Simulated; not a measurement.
# O on a Ta(111) slab cut from the Im-3m phase: a line through an energy map, part 4 of 4

Aim: follow the energy of O on a Ta(111) slab cut from the Im-3m phase (6 atoms of substrate and one adsorbate in a 1 × 1 cell) along one coordinate, position of O7 along the second surface vector, from above Ta6, with the other held at position of O7 along the first surface vector, from above Ta6 = 0.000.

DFT PBE+D3(BJ), scalar-relativistic, plane waves, PAW. The steps go on from the part before.

**7. Point (0/9, 8/9) of the map's two axes**

The input, input.yaml:

```yaml
crystal:
  lattice:
    - [4.6456887172, 0.0, 0.0]
    - [-2.3228443586, 4.0232844472, 0.0]
    - [0.0, 0.0, 21.4864870149]
  atoms:
    - { symbol: Ta, position: [0.6666666667, 0.3333333333, 0.1861635174] }
    - { symbol: Ta, position: [0.3333333333, 0.6666666667, 0.2302981048] }
    - { symbol: Ta, position: [0.0, 0.0, 0.2744326921] }
    - { symbol: Ta, position: [0.6666666667, 0.3333333333, 0.3174996272] }
    - { symbol: Ta, position: [0.3333333333, 0.6666666667, 0.3562984635] }
    - { symbol: Ta, position: [0.0, 0.0, 0.3949685683] }
    - { symbol: O, position: [0.0, 0.8888888889, 0.4973585029] }
basis:
  ecutwfc: 420
kpoints:
  mp_grid: { grid: [6, 6, 1] }
hamiltonian:
  xc: pbe
  pseudopotentials: { kind: paw, paw: { folder: soft_1 } }
  dispersion: d3bj
scf:
  occupations: { method: gaussian, width: 0.1 }
output:
  forces: true
  eigenvalues: true
efield:
  axis: 3
  dipole_correction: true
  ramp_width: 0.04
```

Command:

```sh
$ dft run input.yaml --threads 1 --pin off --max-ram 3072MiB --backend cpu --events-out ev --progress --plain --runs-dir out
```

The program printed:

```text
Warning: RAYON_NUM_THREADS=1 ignored (pool sized by the plan → 1); use --threads N
Engine: dft, aarch64-unknown-linux-gnu
Pseudopotentials: kind: paw
Pseudopotential: Ta, paw, valence charge 13, recommended cutoff 420 eV (normal), <dir>
Pseudopotential: O, paw, valence charge 6, recommended cutoff 420 eV (normal), <dir>
Functional definition: PBE
  parameter kappa = 0.804
  parameter beta = 0.06672455060314922
  exchange = pbe_x(kappa = kappa, mu = beta*pi^2/3)
  correlation = pbe_c(beta = beta)
Crystal: 7 atoms, lattice volume = 401.602 Å³
Basis set: ecut = 420 eV, 7925 PW (Γ), exchange–correlation on 64×64×288 points (8 copies of the dense FFT grid, shifted against one another)
Bands: 51, of which v1, the nominal top of the filled ones, is band 42 counted from 1 (41 counted from 0)
Symmetry: 1 space group operations
Space group: P1 (ITA 1), of the structure as read, at distance tolerance 7.4e-5 Å
k-points: 20 of 36 (time reversal used)
Non-local potential: Ta, projectors of the file, l = 0: 3, l = 1: 2, l = 2: 2, l = 3: 1
Non-local potential: O, projectors of the file, l = 0: 2, l = 1: 2, l = 2: 1
PAW form: soft (Blöchl's): semilocal exchange-correlation on the pseudo side does not see the compensation charge
PAW one-centre angular grid: Ta, 590 points (default); XC on 64 Gauss nodes
PAW one-centre angular grid: O, 110 points (default); XC on 64 Gauss nodes
Initial density: superposition of atomic densities (neutral atoms: chi_scale 0, normalization atom)
Initial wavefunctions: pseudopotential atomic-orbital guess
Functional: x = pbe(κ = 0.804, μ = 0.2195149727645171), c = pbe(β = 0.06672455060314922)
SCF iter   1: F=—  HF=-60167.792274 eV  |F-HF|=—  |Δ(HF+E_count)|=         —  Δρ=6.20e-2  dr2=7.33e1  ethr=3.10e-3  p=0.000 e·Å  D=7.85e-7 V/Å  ΔV_dip=-0.00 eV  dr2_dipole=2.32e1  V_vac-E_F(+/−)=7.32/7.32 eV  ⟨swp⟩=9.9  Hψ=5196  notcnv=0
efield: sawtooth ramp at fractional position 0.8218 (placed from the atoms, in the widest stretch of the axis that holds none; the zero of the levels goes with the place), width 0.0400; the density the first Hamiltonian is built on has a dipole p = 0.000 e·Å; the dipole correction subtracts the counter field D = 7.85e-7 V/Å, which shifts the + side's vacuum level by -0.00 eV against the − side's; the planar-averaged density in the ramp window peaks in size at 1.5e-6 e/Å³
preconditioner: auto → LDOS  [metal: Δε(μ)=0.012 eV  Ē_g=4.262 eV  σ=0.100 eV  W_gap=0.07  n_scr=68 (ndim 8)  ℏωp=10.8 eV  f_vac=0.583  D(μ)=8.04/eV (n_scr^D=54)  β→1.0]
SCF iter   2: F=—  HF=-60197.881827 eV  |F-HF|=—  |Δ(HF+E_count)|=    3.01e1  Δρ=1.66e-1  dr2=5.33e2  ethr=3.10e-3  p=-1.329 e·Å  D=-5.99e-1 V/Å  ΔV_dip=12.87 eV  dr2_dipole=2.63e2  V_vac-E_F(+/−)=12.90/0.03 eV  ⟨swp⟩=11.8  Hψ=5100  notcnv=0  defer=65  recentre
SCF iter   3: F=—  HF=-60163.277942 eV  |F-HF|=—  |Δ(HF+E_count)|=    3.46e1  Δρ=4.13e-2  dr2=3.42e1  ethr=3.10e-3  p=-0.073 e·Å  D=-3.30e-2 V/Å  ΔV_dip=0.71 eV  dr2_dipole=1.46e1  V_vac-E_F(+/−)=6.88/6.17 eV  ⟨swp⟩=6.6  Hψ=4106  notcnv=0  defer=55
SCF iter   4: F=—  HF=-60160.493861 eV  |F-HF|=—  |Δ(HF+E_count)|=    2.78e0  Δρ=9.70e-3  dr2=1.95e0  ethr=3.10e-3  p=-0.321 e·Å  D=-1.44e-1 V/Å  ΔV_dip=3.10 eV  dr2_dipole=1.06e0  V_vac-E_F(+/−)=7.99/4.89 eV  ⟨swp⟩=4.5  Hψ=1919  notcnv=0  defer=53
SCF iter   5: F=—  HF=-60160.498296 eV  |F-HF|=—  |Δ(HF+E_count)|=   4.43e-3  Δρ=3.51e-2  dr2=2.01e1  ethr=2.32e-3  p=-0.513 e·Å  D=-2.31e-1 V/Å  ΔV_dip=4.97 eV  dr2_dipole=6.20e0  V_vac-E_F(+/−)=8.80/3.83 eV  ⟨swp⟩=4.0  Hψ=1629  notcnv=0  defer=40  recentre
SCF iter   6: F=—  HF=-60160.588994 eV  |F-HF|=—  |Δ(HF+E_count)|=   9.07e-2  Δρ=2.45e-2  dr2=5.88e0  ethr=2.32e-3  p=-0.508 e·Å  D=-2.29e-1 V/Å  ΔV_dip=4.92 eV  dr2_dipole=1.11e0  V_vac-E_F(+/−)=8.19/3.27 eV  ⟨swp⟩=4.0  Hψ=1879  notcnv=0  defer=31
SCF iter   7: F=—  HF=-60160.332584 eV  |F-HF|=—  |Δ(HF+E_count)|=   2.56e-1  Δρ=9.66e-3  dr2=1.27e0  ethr=2.32e-3  p=-0.490 e·Å  D=-2.21e-1 V/Å  ΔV_dip=4.74 eV  dr2_dipole=4.34e-1  V_vac-E_F(+/−)=8.48/3.74 eV  ⟨swp⟩=2.1  Hψ=1278  notcnv=0  defer=30
SCF iter   8: F=—  HF=-60160.339707 eV  |F-HF|=—  |Δ(HF+E_count)|=   7.12e-3  Δρ=1.59e-2  dr2=3.72e0  ethr=1.51e-3  p=-0.548 e·Å  D=-2.47e-1 V/Å  ΔV_dip=5.31 eV  dr2_dipole=1.22e0  V_vac-E_F(+/−)=8.83/3.53 eV  ⟨swp⟩=1.9  Hψ=1185  notcnv=0  defer=31  recentre
SCF iter   9: F=—  HF=-60160.299155 eV  |F-HF|=—  |Δ(HF+E_count)|=   4.06e-2  Δρ=4.37e-3  dr2=2.76e-1  ethr=1.51e-3  p=-0.521 e·Å  D=-2.35e-1 V/Å  ΔV_dip=5.04 eV  dr2_dipole=9.69e-2  V_vac-E_F(+/−)=8.65/3.61 eV  ⟨swp⟩=1.6  Hψ=1164  notcnv=0  defer=31
SCF iter  10: F=—  HF=-60160.289742 eV  |F-HF|=—  |Δ(HF+E_count)|=   9.41e-3  Δρ=1.38e-3  dr2=2.82e-2  ethr=3.29e-4  p=-0.533 e·Å  D=-2.40e-1 V/Å  ΔV_dip=5.16 eV  dr2_dipole=9.45e-3  V_vac-E_F(+/−)=8.70/3.55 eV  ⟨swp⟩=2.0  Hψ=1219  notcnv=0  defer=31
SCF iter  11: F=—  HF=-60160.288761 eV  |F-HF|=—  |Δ(HF+E_count)|=   9.81e-4  Δρ=7.65e-5  dr2=2.16e-5  ethr=3.36e-5  p=-0.536 e·Å  D=-2.41e-1 V/Å  ΔV_dip=5.19 eV  dr2_dipole=4.95e-8  V_vac-E_F(+/−)=8.72/3.53 eV  ⟨swp⟩=1.8  Hψ=1202  notcnv=0  defer=31
SCF iter  12: F=—  HF=-60160.289118 eV  |F-HF|=—  |Δ(HF+E_count)|=   3.57e-4  Δρ=4.04e-5  dr2=1.12e-5  ethr=2.57e-8  p=-0.535 e·Å  D=-2.41e-1 V/Å  ΔV_dip=5.18 eV  dr2_dipole=9.09e-7  V_vac-E_F(+/−)=8.71/3.53 eV  ⟨swp⟩=3.8  Hψ=1893  notcnv=0  defer=31
SCF iter  13: F=—  HF=-60160.289120 eV  |F-HF|=—  |Δ(HF+E_count)|=   2.44e-6  Δρ=1.02e-5  dr2=1.34e-6  ethr=1.33e-8  p=-0.535 e·Å  D=-2.41e-1 V/Å  ΔV_dip=5.18 eV  dr2_dipole=3.05e-7  V_vac-E_F(+/−)=8.71/3.53 eV  ⟨swp⟩=1.9  Hψ=1107  notcnv=0  defer=31
SCF iter  14: F=—  HF=-60160.289121 eV  |F-HF|=—  |Δ(HF+E_count)|=   4.57e-7  Δρ=5.81e-6  dr2=5.81e-7  ethr=1.60e-9  p=-0.535 e·Å  D=-2.41e-1 V/Å  ΔV_dip=5.18 eV  dr2_dipole=2.07e-7  V_vac-E_F(+/−)=8.71/3.53 eV  ⟨swp⟩=2.1  Hψ=1417  notcnv=0  defer=31
SCF iter  15: F=-60160.289121 eV  HF=-60160.289121 eV  |F-HF|=3.09e-8  |Δ(HF+E_count)|=   1.93e-7  Δρ=1.26e-6  dr2=1.19e-8  ethr=1.19e-10  p=-0.535 e·Å  D=-2.41e-1 V/Å  ΔV_dip=5.18 eV  dr2_dipole=2.46e-10  V_vac-E_F(+/−)=8.71/3.53 eV  ⟨swp⟩=23.3  Hψ=5862  notcnv=0
SCF 1 converged in 15 iterations: F = -60160.289121 eV  dr2 = 1.19e-8
SCF converged after 15 iterations
Free energy (F): -60160.289121 eV
Harris-Foulkes:  -60160.289121 eV  (|F-HF|=3.09e-8)
Internal energy: -60160.225663 eV  (E = F + TS)
E sigma→0 (E₀):  -60160.257392 eV
Entropy (-TS):   -0.063458 eV (-9.065 meV/atom)
Fermi energy:    0.781282 eV
Dipole field:    D = -0.241121 V/Å  (p = -0.535143 e·Å, saw-weighted, corrected)
Work function:   Φ+ = 8.7139 eV   Φ− = 3.5330 eV
Levels:          The Fermi level and band energies are counted from a zero that moves with the ramp; work functions are not
--- Per-component energies (eV) ---
  E_band       = -2053.657646
  E_kinetic    = 2514.189489
  E_local      = -63988.784570  (includes V_loc(G=0)·N_el)
  E_nonlocal   = -13.403796
  E_hartree    = 30793.124897
  E_xc         = -1989.404585
  E_vxc        = -1479.988574  (∫ρ·V_xc dr)
  E_paw        = -49987.298956  (= ΣΔE_a)
  E_vpaw       = -657.296802  (= ΣTr[D̂ρ^β])
  E_aug_tail   = 0.001276  (compensation charges beyond the density's cutoff)
  E_efield     = 0.064517  (sawtooth field / dipole correction)
  E_vefield    = -14.626941  (∫n·V_field dr)
  E_ewald      = 22513.629773
  E_disp       = -2.343708  (pairwise vdW)
  E_smearing   = -0.063458  (= −TS)
  E_closure    = 0.000000  (closes the sum)
  Σ components = -60160.289121   (vs F -60160.289121, Δ=0.00e0)
--- Forces (eV/Å), atoms counted from 1 ---
  atom   1  Ta     0.02204297    -0.01081270     1.98253161
  atom   2  Ta    -0.04116254     0.04047677    -0.17927505
  atom   3  Ta    -0.00859967    -0.05370154    -2.70405895
  atom   4  Ta    -0.02958282    -0.01640771    -0.25450078
  atom   5  Ta    -0.07237393     0.15271897     0.43648842
  atom   6  Ta     0.59932346    -1.01862050     6.46719191
  atom   7  O     -0.46964032     0.90634265    -5.74833437
  max |Σ_I F_I| component: 4.28e-5 eV/Å
--- Band table (eV; the first three rows and the last of 20) ---
  k-point 0: bands = ["-67.0730", "-66.7375", "-66.5575", "-66.4163", "-66.2561", "-66.1466", "-33.7656", "-33.6394", "-33.5464", "-33.5408", "-33.3931", "-33.3871", "-33.3252", "-33.3246", "-33.1483", "-33.0134", "-33.0109", "-32.8812", "-32.6944", "-32.5565", "-32.5543", "-32.4689", "-32.4196", "-32.4182", "-14.2880", "-6.2867", "-3.6704", "-2.6538", "-2.6510", "-1.2551", "-1.0742", "-1.0660", "-0.8823", "-0.4638", "-0.4606", "-0.3465", "-0.0742", "-0.0585", "0.0193", "0.3962", "0.4784", "0.5793", "0.7303", "1.1026", "1.1107", "1.1610", "2.3737", "3.2129", "3.2168", "3.7806", "4.2450"]
  k-point 1: bands = ["-67.0726", "-66.7358", "-66.5545", "-66.4165", "-66.2599", "-66.1479", "-33.7757", "-33.6592", "-33.5822", "-33.5544", "-33.4640", "-33.4201", "-33.2650", "-33.2550", "-33.1519", "-32.9751", "-32.9630", "-32.8522", "-32.7012", "-32.5583", "-32.5499", "-32.4837", "-32.4558", "-32.4198", "-14.2857", "-5.9015", "-3.5116", "-2.5416", "-2.4286", "-1.6725", "-1.5604", "-1.1053", "-1.0759", "-0.6359", "-0.4244", "-0.3348", "0.0299", "0.0870", "0.2022", "0.4573", "0.6102", "0.7515", "0.7659", "1.1899", "1.3432", "1.4955", "2.3931", "2.8859", "3.0558", "3.8178", "3.9017"]
  k-point 2: bands = ["-67.0718", "-66.7326", "-66.5482", "-66.4167", "-66.2680", "-66.1505", "-33.7990", "-33.6996", "-33.6580", "-33.5381", "-33.5099", "-33.3993", "-33.3006", "-33.2129", "-33.0491", "-32.9405", "-32.8960", "-32.8117", "-32.7432", "-32.5924", "-32.5408", "-32.5291", "-32.4407", "-32.4210", "-14.2810", "-4.8665", "-3.1781", "-2.7044", "-2.2553", "-1.9114", "-1.8081", "-1.1235", "-0.9775", "-0.7643", "-0.5243", "-0.4241", "-0.1296", "0.0536", "0.1654", "0.4062", "0.5102", "0.7654", "1.0769", "1.5782", "1.6972", "1.9590", "2.0384", "2.5282", "2.7603", "3.3174", "3.5202"]
  k-point 19: bands = ["-67.0714", "-66.7310", "-66.5448", "-66.4167", "-66.2723", "-66.1518", "-33.8152", "-33.7214", "-33.6898", "-33.5233", "-33.5196", "-33.3608", "-33.3126", "-33.1990", "-33.0311", "-32.9569", "-32.8571", "-32.8172", "-32.7444", "-32.5996", "-32.5500", "-32.5358", "-32.4258", "-32.4198", "-14.2786", "-3.6981", "-3.4070", "-2.9685", "-2.8565", "-1.5802", "-1.1647", "-0.8992", "-0.8287", "-0.7394", "-0.7151", "-0.6044", "-0.3668", "-0.0568", "-0.0486", "0.2003", "0.5629", "0.6123", "0.8184", "1.4909", "1.6828", "1.9674", "2.1188", "2.2260", "3.0601", "3.1586", "3.6440"]
```

It took 73 s on 1 thread of Arm Neoverse V1, shared host; peak memory 0.62 GiB.

This gives work function 8.71 eV (top face), 3.53 eV (bottom face); dipole along +c -0.535 e·Å per cell.

**8. Results**

What follows sums up all 4 parts.

| position of O7 along the second surface vector, from above Ta6 | step | energy (eV) | slope (eV per unit fraction) | work function of the top face (eV) | dipole moment (e·Å) |
| --- | --- | --- | --- | --- | --- |
| 0.000 | 3 | 0.00 | 0.0 | 8.83 | −0.545 |
| 0.111 | – | 0.27 | 4.7 | 8.71 | −0.535 |
| 0.222 | 4 | 0.96 | 7.1 | 8.49 | −0.516 |
| 0.333 | – | 1.72 | 6.0 | 8.29 | −0.498 |
| 0.444 | 5 | 2.21 | 2.4 | 8.19 | −0.487 |
| 0.556 | – | 2.21 | −2.4 | 8.19 | −0.487 |
| 0.667 | 6 | 1.72 | −6.0 | 8.29 | −0.498 |
| 0.778 | – | 0.96 | −7.1 | 8.49 | −0.516 |
| 0.889 | 7 | 0.27 | −4.7 | 8.71 | −0.535 |

Energies count from the lowest point of the line. Rows without a step come from runs not printed here or follow by symmetry. Slopes come from the forces (and the stress, where the cell changes), not from differences of energies.

In words: The lowest point of the line is at 0.000. The highest point computed, at 0.444, lies 2.21 eV above the lowest. This is one cut through a surface in two coordinates; it holds the lowest point sampled, which need not be a minimum. The host is rigid and the atom is kept to this plane, so wells and barriers of the map are not those of diffusion. The runs treat Ta without spin-orbit coupling.
